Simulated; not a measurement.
# TiO2: magnetic states, part 2 of 3

This session on TiO2 sets out to find which magnetic order is lowest.

DFT LDA, scalar-relativistic, plane waves, PAW for the base; runs at other levels say so in their headings and inputs. The steps go on from the part before. Steps at another level of theory say so in their titles or inputs.

## 6. Start: large parallel starting moments, with U = 1 eV

The input, input.yaml:

```yaml
crystal:
  lattice:
    - [2.706034, -2.706655, 0.0]
    - [2.706034, 2.706655, 0.0]
    - [-2.633531, 0.0, 4.796637]
  atoms:
    - { symbol: Ti, position: [0.13411, 0.86589, 0.25], spin: 2.5 }
    - { symbol: Ti, position: [0.86589, 0.13411, 0.75], spin: 2.5 }
    - { symbol: O, position: [0.331221, 0.088755, 0.667149] }
    - { symbol: O, position: [0.668779, 0.911245, 0.332851] }
    - { symbol: O, position: [0.911245, 0.668779, 0.832851] }
    - { symbol: O, position: [0.088755, 0.331221, 0.167149] }
basis:
  ecutwfc: 420
kpoints:
  mp_grid: { grid: [8, 8, 6] }
hamiltonian:
  xc: lda
  hubbard: { sites: [{ species: Ti, l: d, u_eff: 1.0 }] }
scf:
  occupations: { method: gaussian, width: 0.05 }
output:
  forces: true
  stress: true
  eigenvalues: true
  populations: true
  write_density: true
  write_potential: true
  elf: true
  volumetric_format: npy
magnetization:
  spin_polarized: true
```

The run is started by

```sh
$ dft run input.yaml --threads 1 --pin off --max-ram 2560MiB --backend cpu --events-out ev --progress --plain --runs-dir out
```

What it wrote:

```text
Warning: where an SCF of this run starts from atoms to list the orders of its open shells, Ti (sites 0, 1, from 0) starts with 2.00 μB on its 3d shell, in the place of the 2.50 μB that the deck gives it: its open shells can hold no more by Hund's first rule. To start from spheres of the given moment, type scf.initial_density.shell_occupations: []
Warning: RAYON_NUM_THREADS=1 ignored (pool sized by the plan → 1); use --threads N
Ti: projections on atomic orbitals take those of the free atom [Ne] 3s2 3p6 3d2 4s2, of charge +0.00 (hamiltonian.pseudopotentials.projection_atoms); the dataset's partial waves leave at most 4.1e-7 of an orbital's norm unspanned inside its sphere
O: projections on atomic orbitals take those of the free atom [He] 2s2 2p4, of charge +0.00 (hamiltonian.pseudopotentials.projection_atoms); the dataset's partial waves leave at most 1.9e-8 of an orbital's norm unspanned inside its sphere
Engine: dft, x86_64-unknown-linux-gnu
Pseudopotentials: kind: paw
Pseudopotential: Ti, paw, valence charge 12, recommended cutoff 420 eV (normal), Ti.paw
Pseudopotential: O, paw, valence charge 6, recommended cutoff 420 eV (normal), O.paw
Functional definition: SPW92
  exchange = slater_x
  correlation = pw_c
Crystal: 6 atoms, lattice volume = 70.264 Å³
Basis set: ecut = 420 eV, 1363 PW (Γ)
Bands: 33, of which v1, the nominal top of the filled ones, is band 24 counted from 1 (23 counted from 0)
Symmetry: 4 space group operations
Space group: C2/c (ITA 15), of the structure as read, at distance tolerance 4.1e-5 Å
Magnetic group: BNS 15.85 (UNI 92), of the structure as read, at distance tolerance 4.1e-5 Å
k-points: 114 of 384
Non-local potential: Ti, projectors of the file, l = 0: 3, l = 1: 2, l = 2: 3, l = 3: 1
Non-local potential: O, projectors of the file, l = 0: 2, l = 1: 2, l = 2: 1
PAW form: soft (Blöchl's): semilocal exchange-correlation on the pseudo side does not see the compensation charge
PAW frozen core: Ti, regenerated for the run's functional, and the local potential with it (the file was generated under x = pbe(κ = 0.804, μ = 0.2195149727645171), c = pbe(β = 0.06672455060314922))
PAW frozen core: O, regenerated for the run's functional, and the local potential with it (the file was generated under x = pbe(κ = 0.804, μ = 0.2195149727645171), c = pbe(β = 0.06672455060314922))
PAW one-centre angular grid: Ti, 590 points (default); XC on 64 Gauss nodes
PAW one-centre angular grid: O, 110 points (default); XC on 64 Gauss nodes
Initial density: superposition of atomic densities (chi_scale 0.1, normalization cell, long waves kept (reshape's long-wave potential 0.00 eV rms))
Starting moments: Σ|m| = 5 μB on 2 of 6 sites
Initial wavefunctions: pseudopotential atomic-orbital guess
Functional: x = slater, c = lda
SCF iter   1: F=—  HF=-7126.425245 eV  |F-HF|=—  |Δ(HF+E_count)|=         —  Δρ=1.09e-1 (↑1.08e-1 ↓1.09e-1)  dr2=2.05e0  dr2_m=7.11e0  M=0.000 μB ∫|m|=1.329 μB  β_m=0.30  ethr=3.10e-3  ⟨swp⟩=6.2  Hψ=30818  notcnv=0
preconditioner: auto → Resta (q_TF=auto, 2.560 Å⁻¹)  ε∞=6.8  [insulator: Δε(μ)=1.145 eV  Ē_g=10.431 eV  σ=0.050 eV  W_gap=1.00  n_scr=18 (ndim 8)  ℏωp=25.1 eV  f_vac=0.000  D(μ)=0.00/eV (n_scr^D=0)  ε∞_Penn≈6.8]
spin=Collinear: Resta preconditioning applied to the charge; magnetization (m = ρ↑ − ρ↓) channel mixes plain (no charge-response kernel on spin).
SCF iter   2: F=—  HF=-7127.399766 eV  |F-HF|=—  |Δ(HF+E_count)|=   9.75e-1  Δρ=8.06e-2 (↑7.52e-2 ↓8.06e-2)  dr2=9.56e-1  dr2_m=3.70e0  M=0.000 μB ∫|m|=1.137 μB  β_m=0.30  ethr=3.10e-3  ⟨swp⟩=2.0  Hψ=10716  notcnv=0  defer=684
SCF iter   3: F=—  HF=-7127.858120 eV  |F-HF|=—  |Δ(HF+E_count)|=   4.58e-1  Δρ=5.76e-2 (↑5.58e-2 ↓5.76e-2)  dr2=2.83e-1  dr2_m=2.01e0  M=0.000 μB ∫|m|=0.893 μB  β_m=0.30  ethr=1.99e-3  ⟨swp⟩=2.2  Hψ=10655  notcnv=0  defer=684
SCF iter   4: F=—  HF=-7128.121641 eV  |F-HF|=—  |Δ(HF+E_count)|=   2.64e-1  Δρ=4.28e-2 (↑4.28e-2 ↓4.02e-2)  dr2=2.42e-2  dr2_m=1.10e0  M=0.000 μB ∫|m|=0.701 μB  β_m=0.30  ethr=5.89e-4  ⟨swp⟩=2.0  Hψ=11455  notcnv=0  defer=684
SCF iter   5: F=—  HF=-7128.309915 eV  |F-HF|=—  |Δ(HF+E_count)|=   1.88e-1  Δρ=3.09e-2 (↑3.09e-2 ↓3.06e-2)  dr2=4.22e-3  dr2_m=6.06e-1  M=0.000 μB ∫|m|=0.565 μB  β_m=0.30  ethr=5.03e-5  ⟨swp⟩=2.5  Hψ=14597  notcnv=0  defer=678
SCF iter   6: F=—  HF=-7128.415051 eV  |F-HF|=—  |Δ(HF+E_count)|=   1.05e-1  Δρ=2.31e-2 (↑2.27e-2 ↓2.31e-2)  dr2=1.41e-3  dr2_m=3.38e-1  M=0.000 μB ∫|m|=0.455 μB  β_m=0.30  ethr=8.79e-6  ⟨swp⟩=2.0  Hψ=12054  notcnv=0  defer=678
SCF iter   7: F=—  HF=-7128.473406 eV  |F-HF|=—  |Δ(HF+E_count)|=   5.84e-2  Δρ=1.73e-2 (↑1.72e-2 ↓1.73e-2)  dr2=7.00e-5  dr2_m=1.91e-1  M=0.000 μB ∫|m|=0.366 μB  β_m=0.30  ethr=2.93e-6  ⟨swp⟩=2.0  Hψ=12337  notcnv=0  defer=678
SCF iter   8: F=—  HF=-7128.506446 eV  |F-HF|=—  |Δ(HF+E_count)|=   3.30e-2  Δρ=1.31e-2 (↑1.31e-2 ↓1.30e-2)  dr2=2.97e-5  dr2_m=1.09e-1  M=0.000 μB ∫|m|=0.295 μB  β_m=0.30  ethr=1.46e-7  ⟨swp⟩=2.9  Hψ=13786  notcnv=0  defer=678
Mixer restart at iter 8: flushing history
spin-set hold released at iteration 8 (site moments contracting): the magnetisation degrees of freedom join the quasi-Newton model from the next iteration; the mixer history was flushed
SCF iter   9: F=—  HF=-7128.525540 eV  |F-HF|=—  |Δ(HF+E_count)|=   1.91e-2  Δρ=9.96e-3 (↑9.96e-3 ↓9.88e-3)  dr2=1.71e-5  dr2_m=6.34e-2  M=0.000 μB ∫|m|=0.237 μB  β_m=0.65  ethr=6.19e-8  ⟨swp⟩=3.5  Hψ=15714  notcnv=0  defer=678
SCF iter  10: F=—  HF=-7128.553337 eV  |F-HF|=—  |Δ(HF+E_count)|=   2.78e-2  Δρ=1.23e-3 (↑1.21e-3 ↓1.23e-3)  dr2=1.91e-6  dr2_m=9.60e-4  M=0.000 μB ∫|m|=0.036 μB  β_m=0.82  ethr=3.57e-8  ⟨swp⟩=4.2  Hψ=21758  notcnv=0  defer=678
SCF iter  11: F=—  HF=-7128.553799 eV  |F-HF|=—  |Δ(HF+E_count)|=   4.62e-4  Δρ=3.07e-4 (↑3.07e-4 ↓2.11e-4)  dr2=1.10e-5  dr2_m=4.22e-5  M=0.000 μB ∫|m|=0.008 μB  β_m=0.91  ethr=3.97e-9  ⟨swp⟩=3.8  Hψ=16587  notcnv=0  defer=678
SCF iter  12: F=—  HF=-7128.553832 eV  |F-HF|=—  |Δ(HF+E_count)|=   3.26e-5  Δρ=1.67e-4 (↑1.49e-4 ↓1.67e-4)  dr2=6.65e-5  dr2_m=1.20e-7  M=0.000 μB ∫|m|=0.000 μB  β_m=0.63  ethr=3.97e-9  ⟨swp⟩=3.0  Hψ=14647  notcnv=0  defer=678
SCF iter  13: F=—  HF=-7128.553820 eV  |F-HF|=—  |Δ(HF+E_count)|=   1.22e-5  Δρ=1.30e-5 (↑1.30e-5 ↓1.28e-5)  dr2=2.83e-8  dr2_m=1.01e-7  M=0.000 μB ∫|m|=0.000 μB  β_m=0.80  ethr=2.08e-10  ⟨swp⟩=12.0  Hψ=56056  notcnv=0
iter 14 did not close the SCF: its close was put off for a magnetic moment that had not settled (scf_convergence_deferred on its scf_iter line)
SCF iter  14: F=-7128.553820 eV  HF=-7128.553820 eV  |F-HF|=6.91e-11  |Δ(HF+E_count)|=   1.37e-7  Δρ=1.62e-6 (↑8.21e-7 ↓1.62e-6)  dr2=7.43e-10  dr2_m=7.27e-10  M=0.000 μB ∫|m|=0.000 μB  β_m=0.78  ethr=5.89e-11  ⟨swp⟩=7.9  Hψ=38054  notcnv=0
SCF iter  15: F=-7128.553820 eV  HF=-7128.553820 eV  |F-HF|=9.09e-12  |Δ(HF+E_count)|=  4.01e-10  Δρ=1.63e-7 (↑1.63e-7 ↓1.23e-7)  dr2=6.45e-12  dr2_m=1.15e-11  M=0.000 μB ∫|m|=0.000 μB  ethr=1.55e-12  ⟨swp⟩=4.8  Hψ=34544  notcnv=0
SCF 1 converged in 15 iterations: F = -7128.553820 eV  dr2 = 6.45e-12
Symmetry: 1 space group operations
k-points: 196 of 384 (time reversal used)
Starting moments: Σ|m| = 4 μB on 2 of 6 sites
SCF iter   1: F=—  HF=-7127.579484 eV  |F-HF|=—  |Δ(HF+E_count)|=         —  Δρ=7.27e-2 (↑7.27e-2 ↓7.27e-2)  dr2=2.14e0  dr2_m=2.94e0  M=0.000 μB ∫|m|=1.076 μB  β_m=0.30  ethr=3.10e-3  ⟨swp⟩=6.2  Hψ=53148  notcnv=0
preconditioner: auto → Resta (q_TF=auto, 2.560 Å⁻¹)  ε∞=6.8  [insulator: Δε(μ)=1.388 eV  Ē_g=10.421 eV  σ=0.050 eV  W_gap=1.00  n_scr=18 (ndim 8)  ℏωp=25.1 eV  f_vac=0.000  D(μ)=0.00/eV (n_scr^D=0)  ε∞_Penn≈6.8]
spin=Collinear: Resta preconditioning applied to the charge; magnetization (m = ρ↑ − ρ↓) channel mixes plain (no charge-response kernel on spin).
SCF iter   2: F=—  HF=-7128.003677 eV  |F-HF|=—  |Δ(HF+E_count)|=   4.24e-1  Δρ=5.45e-2 (↑4.91e-2 ↓5.45e-2)  dr2=9.47e-1  dr2_m=1.52e0  M=0.000 μB ∫|m|=0.931 μB  β_m=0.62  ethr=3.10e-3  ⟨swp⟩=2.0  Hψ=18432  notcnv=0  defer=1168
SCF iter   3: F=—  HF=-7128.715611 eV  |F-HF|=—  |Δ(HF+E_count)|=   7.12e-1  Δρ=3.00e-2 (↑3.00e-2 ↓1.14e-2)  dr2=1.07e0  dr2_m=9.28e-2  M=0.000 μB ∫|m|=0.314 μB  β_m=0.53  ethr=1.97e-3  ⟨swp⟩=2.8  Hψ=20508  notcnv=0  defer=1168
SCF iter   4: F=—  HF=-7128.542533 eV  |F-HF|=—  |Δ(HF+E_count)|=   1.73e-1  Δρ=6.55e-3 (↑6.55e-3 ↓6.43e-3)  dr2=2.65e-2  dr2_m=2.24e-2  M=0.000 μB ∫|m|=0.169 μB  β_m=0.77  ethr=1.97e-3  ⟨swp⟩=2.2  Hψ=19960  notcnv=0  defer=1166
SCF iter   5: F=—  HF=-7128.553844 eV  |F-HF|=—  |Δ(HF+E_count)|=   1.13e-2  Δρ=1.96e-3 (↑1.96e-3 ↓9.77e-4)  dr2=4.28e-3  dr2_m=5.80e-4  M=0.000 μB ∫|m|=0.019 μB  β_m=0.78  ethr=5.51e-5  ⟨swp⟩=2.4  Hψ=23426  notcnv=0  defer=1166
SCF iter   6: F=—  HF=-7128.553716 eV  |F-HF|=—  |Δ(HF+E_count)|=   1.28e-4  Δρ=3.37e-4 (↑2.84e-4 ↓3.37e-4)  dr2=2.05e-4  dr2_m=2.94e-5  M=0.000 μB ∫|m|=0.006 μB  β_m=0.89  ethr=8.92e-6  ⟨swp⟩=2.0  Hψ=18763  notcnv=0  defer=1166
an SCF from ferromagnetic starting moments (2.00, 2.00, 0.00, 0.00, 0.00, 0.00 Bohr magnetons, atom by atom) was given up at its iteration 6, 0.10 meV above the state that the run had reached, since its moments had collapsed: that state stands; the SCF set out from the atoms and, under a Hubbard term, can stand on another filling of the shells than the run's state, so that by this SCF it is not known whether that order lies lower
WARN: the starting moments were not kept: the SCF closed with an absolute magnetisation of 2.5e-6 μB, where they sum to 5 μB in size (2 sites). That is at most 0.1 of that sum. Measured as dr2_m measures the in/out step, that magnetisation stands 1.0e-12 eV from none, at or under the dr2_threshold of 1.0e-7 eV: it is no larger than a step whose dr2_m would equal this threshold. The system may hold no moment; this SCF shows only that its start led to no more than that. To try another start: raise the starting moments (crystal.atoms[].spin, magnetization.per_species, magnetization.initial_magnetization, or on a non-collinear deck that types none of these the spinor_matrix: blocks that start its atoms; where the total moment is fixed, keep their sum and leave initial_magnetization as it is; typed ones take the place of any that the run laid by itself, positive ones on a crystal's lanthanoids without a Hubbard term where scf.initial_density.shell_occupations: [] is typed) or, if the notice of its spin-set hold's release reads "site moments contracting" or "site moments show no strong build", lengthen the hold (scf.mixing.spin_hold: { on: { confirm: 4 } }). Each may lead to a state that holds a moment. A second SCF, from the converged charge density, with the starting moments and any scf.initial_density.shell_occupations laid on it anew, would have followed, and was not run: the deck does not ask for one (magnetization.retry_lost_moments is false, the default). To let it run, set magnetization.retry_lost_moments: true and run the deck again, where that key's refused combinations let it; where memory then withholds it, that run's warning says so.
SCF converged after 15 iterations
Magnetization: 0.0000 μB (24.0000 up, 24.0000 down)
Absolute magnetization: 0.0000 μB (∫|ρ↑−ρ↓|, with the PAW one-centre terms)
Spin contamination: 0.0000 ħ² per cell (⟨S²⟩ above its minimum at these occupations)
Per-site moments (μB) at R_I (Å): [(-3.380904606272295e-7, 0.7975439500388626), (-3.380904606434015e-7, 0.7975439500388626), (2.8095749922471056e-7, 0.7975439500388627), (2.8095749922277276e-7, 0.7975439500388626), (2.8095749941883437e-7, 0.7975439500388626), (2.809574994501733e-7, 0.7975439500388628)]
Free energy (F): -7128.553820 eV
Harris-Foulkes:  -7128.553820 eV  (|F-HF|=9.09e-12)
Internal energy: -7128.553820 eV  (E = F + TS)
E sigma→0 (E₀):  -7128.553820 eV
Fermi energy:    7.650247 eV
--- Per-component energies (eV) ---
  E_band       = -485.267024
  E_kinetic    = 1236.299204
  E_local      = -3613.008181  (includes V_loc(G=0)·N_el)
  E_nonlocal   = 210.810922
  E_hartree    = 1388.062270
  E_xc         = -483.732816
  E_vxc        = -616.733884  (∫ρ·V_xc dr)
  E_hubbard    = 1.712000  (on-site DFT+U / exact-exchange correction)
  E_vhub       = 1.176011  (the Hubbard potential's part of the band-sum identity)
  E_paw        = -2579.673432  (= ΣΔE_a)
  E_vpaw       = -479.945817  (= ΣTr[D̂ρ^β])
  E_aug_tail   = 0.010289  (compensation charges beyond the density's cutoff)
  E_ewald      = -3290.073663
  E_core_change = 1.039587  (= ΣΔE_core)
  E_smearing   = -0.000000  (= −TS)
  E_closure    = -0.000000  (closes the sum)
  Σ components = -7128.553820   (vs F -7128.553820, Δ=0.00e0)
--- Forces (eV/Å), atoms counted from 1 ---
  atom   1  Ti     0.00000000     0.06624367     0.00000000
  atom   2  Ti     0.00000000    -0.06624367     0.00000000
  atom   3  O      0.01479545    -0.05059440    -0.35142175
  atom   4  O     -0.01479545     0.05059440     0.35142175
  atom   5  O     -0.01479545    -0.05059440     0.35142175
  atom   6  O      0.01479545     0.05059440    -0.35142175
  max |Σ_I F_I| component: 6.94e-18 eV/Å
--- Stress (GPa, compression-positive) ---
      -12.259157       0.000000      -0.408735
        0.000000     -12.296943       0.000000
       -0.408735       0.000000     -12.146277
  P = ⅓ Tr σ = -12.2341 GPa (-122.341 kbar)
--- Band table (eV; the first three rows and the last of 228) ---
  k-point 0 ↑: bands = ["-49.4827", "-49.4263", "-26.2304", "-26.0092", "-26.0089", "-25.9454", "-25.9434", "-25.8666", "-10.6566", "-9.5905", "-9.4739", "-9.1266", "2.7780", "2.8576", "2.8740", "3.2031", "4.5509", "4.5756", "4.6059", "5.8073", "5.8358", "5.8788", "6.1634", "6.1684", "8.6895", "9.4133", "10.4239", "10.4318", "10.4994", "10.5109", "11.4196", "11.6849", "11.6867"]
  k-point 1 ↑: bands = ["-49.4790", "-49.4301", "-26.2069", "-26.0158", "-26.0158", "-25.9391", "-25.9369", "-25.8912", "-10.5774", "-9.6111", "-9.5068", "-9.1658", "2.8408", "2.8770", "2.9110", "3.0823", "4.5778", "4.5877", "4.8170", "5.6367", "5.6644", "5.6942", "6.2944", "6.2974", "8.7347", "9.3612", "10.3467", "10.3587", "10.5847", "10.5910", "11.3340", "11.6217", "11.7397"]
  k-point 2 ↑: bands = ["-49.4687", "-49.4405", "-26.1424", "-26.0270", "-26.0262", "-25.9617", "-25.9263", "-25.9253", "-10.3616", "-9.7872", "-9.4748", "-9.2647", "2.9073", "2.9183", "2.9710", "3.0138", "4.6081", "4.6160", "5.1336", "5.3594", "5.4383", "5.4454", "6.4292", "6.4307", "8.8605", "9.2219", "10.2913", "10.3002", "10.6614", "10.6650", "11.2492", "11.4960", "11.8840"]
  k-point 113 ↓: bands = ["-49.4508", "-49.4508", "-26.1867", "-26.1867", "-26.0471", "-26.0471", "-25.8987", "-25.8987", "-9.2963", "-9.2963", "-8.9836", "-8.9836", "2.2111", "2.2111", "2.4795", "2.4795", "2.9029", "2.9029", "4.0314", "4.0314", "4.5771", "4.5771", "6.5895", "6.5895", "9.8797", "9.8797", "10.3342", "10.3342", "11.3100", "11.3100", "12.8950", "12.8950", "13.7741"]
Occupation matrices written to <dir>
--- Löwdin populations: 6 sites ---
  site symbol       q [e]    m [muB]
     0     Ti     10.6402    -0.0000
     1     Ti     10.6402    -0.0000
     2      O      6.6362     0.0000
     3      O      6.6362     0.0000
     4      O      6.6362     0.0000
     5      O      6.6362     0.0000
  spilling = 0.003646 (of n_electrons = 48.000000)
```

Wall time 3.8 min (1 thread of Intel Xeon at 2.50GHz (Skylake/Cascade Lake), shared host); peak memory 1 GiB.

By site:

```tsv
atom	Löwdin electrons
Ti1	10.64
Ti2	10.64
O3	6.64
O4	6.64
O5	6.64
O6	6.64
```

The Löwdin counts miss 0.17 of the 48 electrons, which the atomic orbitals do not span, so they are no charges.

Axes a, b and c in the maps are those of this run's conventional cell (a, b, c = 5.412, 5.413, 5.472 Å).

Density in a lattice plane of the grid's cell (edges 5.41 and 5.47 Å, at 0.121 of the third edge), which holds Ti and O.

Values in e/Å³, 12 rows by 12 columns:
```
0.62 1.21 0.52 0.15 0.09 0.05 0.03 0.02 0.03 0.06 0.10 0.17
5.83 5.52 1.06 0.16 0.09 0.05 0.02 0.02 0.05 0.11 0.19 1.29
9.85 5.94 0.62 0.15 0.08 0.03 0.02 0.03 0.08 0.15 0.62 5.94
5.83 1.29 0.19 0.11 0.05 0.02 0.02 0.05 0.09 0.16 1.06 5.52
0.62 0.17 0.10 0.06 0.03 0.02 0.03 0.05 0.09 0.15 0.52 1.21
0.30 0.11 0.06 0.04 0.03 0.03 0.04 0.05 0.11 0.32 0.80 0.77
0.32 0.09 0.07 0.10 0.13 0.10 0.06 0.10 0.40 2.05 4.10 1.76
0.21 0.12 0.28 0.65 0.62 0.26 0.12 0.25 1.49 6.35 6.04 1.37
0.14 0.37 1.90 4.31 1.94 0.39 0.15 0.39 1.94 4.31 1.90 0.37
0.21 1.37 6.04 6.35 1.49 0.25 0.12 0.26 0.62 0.65 0.28 0.12
0.32 1.76 4.10 2.05 0.40 0.10 0.06 0.10 0.13 0.10 0.07 0.09
0.30 0.77 0.80 0.32 0.11 0.05 0.04 0.03 0.03 0.04 0.06 0.11
```
Columns run along the first of these edges and rows up along the second, over one cell in 12 and 12 even steps from the bottom left corner. Atoms in the plane (fractional): Ti at (1.00, 0.75), O at (0.79, 0.33), O at (0.21, 0.17).

ELF in the same plane.

Ten even steps from '0' (0.01) to '9' (0.83):
```
122221100000000000001000
355420000000000000111001
777731000000000000111025
336731000000000000111366
026620000000000000002662
366311100000000000013763
752011100000000000013777
310011100000000000002455
100010000000000000112222
421000000000000012467776
621000011110000147999998
620002455531001479987999
410147888752003799745898
102589999862014898658985
026999999952025999999962
158985689841026899998520
489854799730025788874101
699978997410013555420002
689999974100001111000012
467776421000000000000012
```
Columns run along the first of these edges and rows up along the second, over one cell in 24 and 20 even steps from the bottom left corner. Atoms in the plane (fractional): Ti at (1.00, 0.75), O at (0.79, 0.33), O at (0.21, 0.17).

Both are smooth fields of the valence electrons: close to the nuclei they are not physical.

The highest ELF values outside the cores: 0.84 in the shell around O, 0.6 Å from O.

This run gives -1188.0923 eV/atom at zero smearing, pressure -12.23 GPa, largest force 0.355 eV/Å and a gap of 2.08 eV on the mesh. The moments have vanished. The log warns that the starting moments were lost.

(Continued in part 3 of 3.)
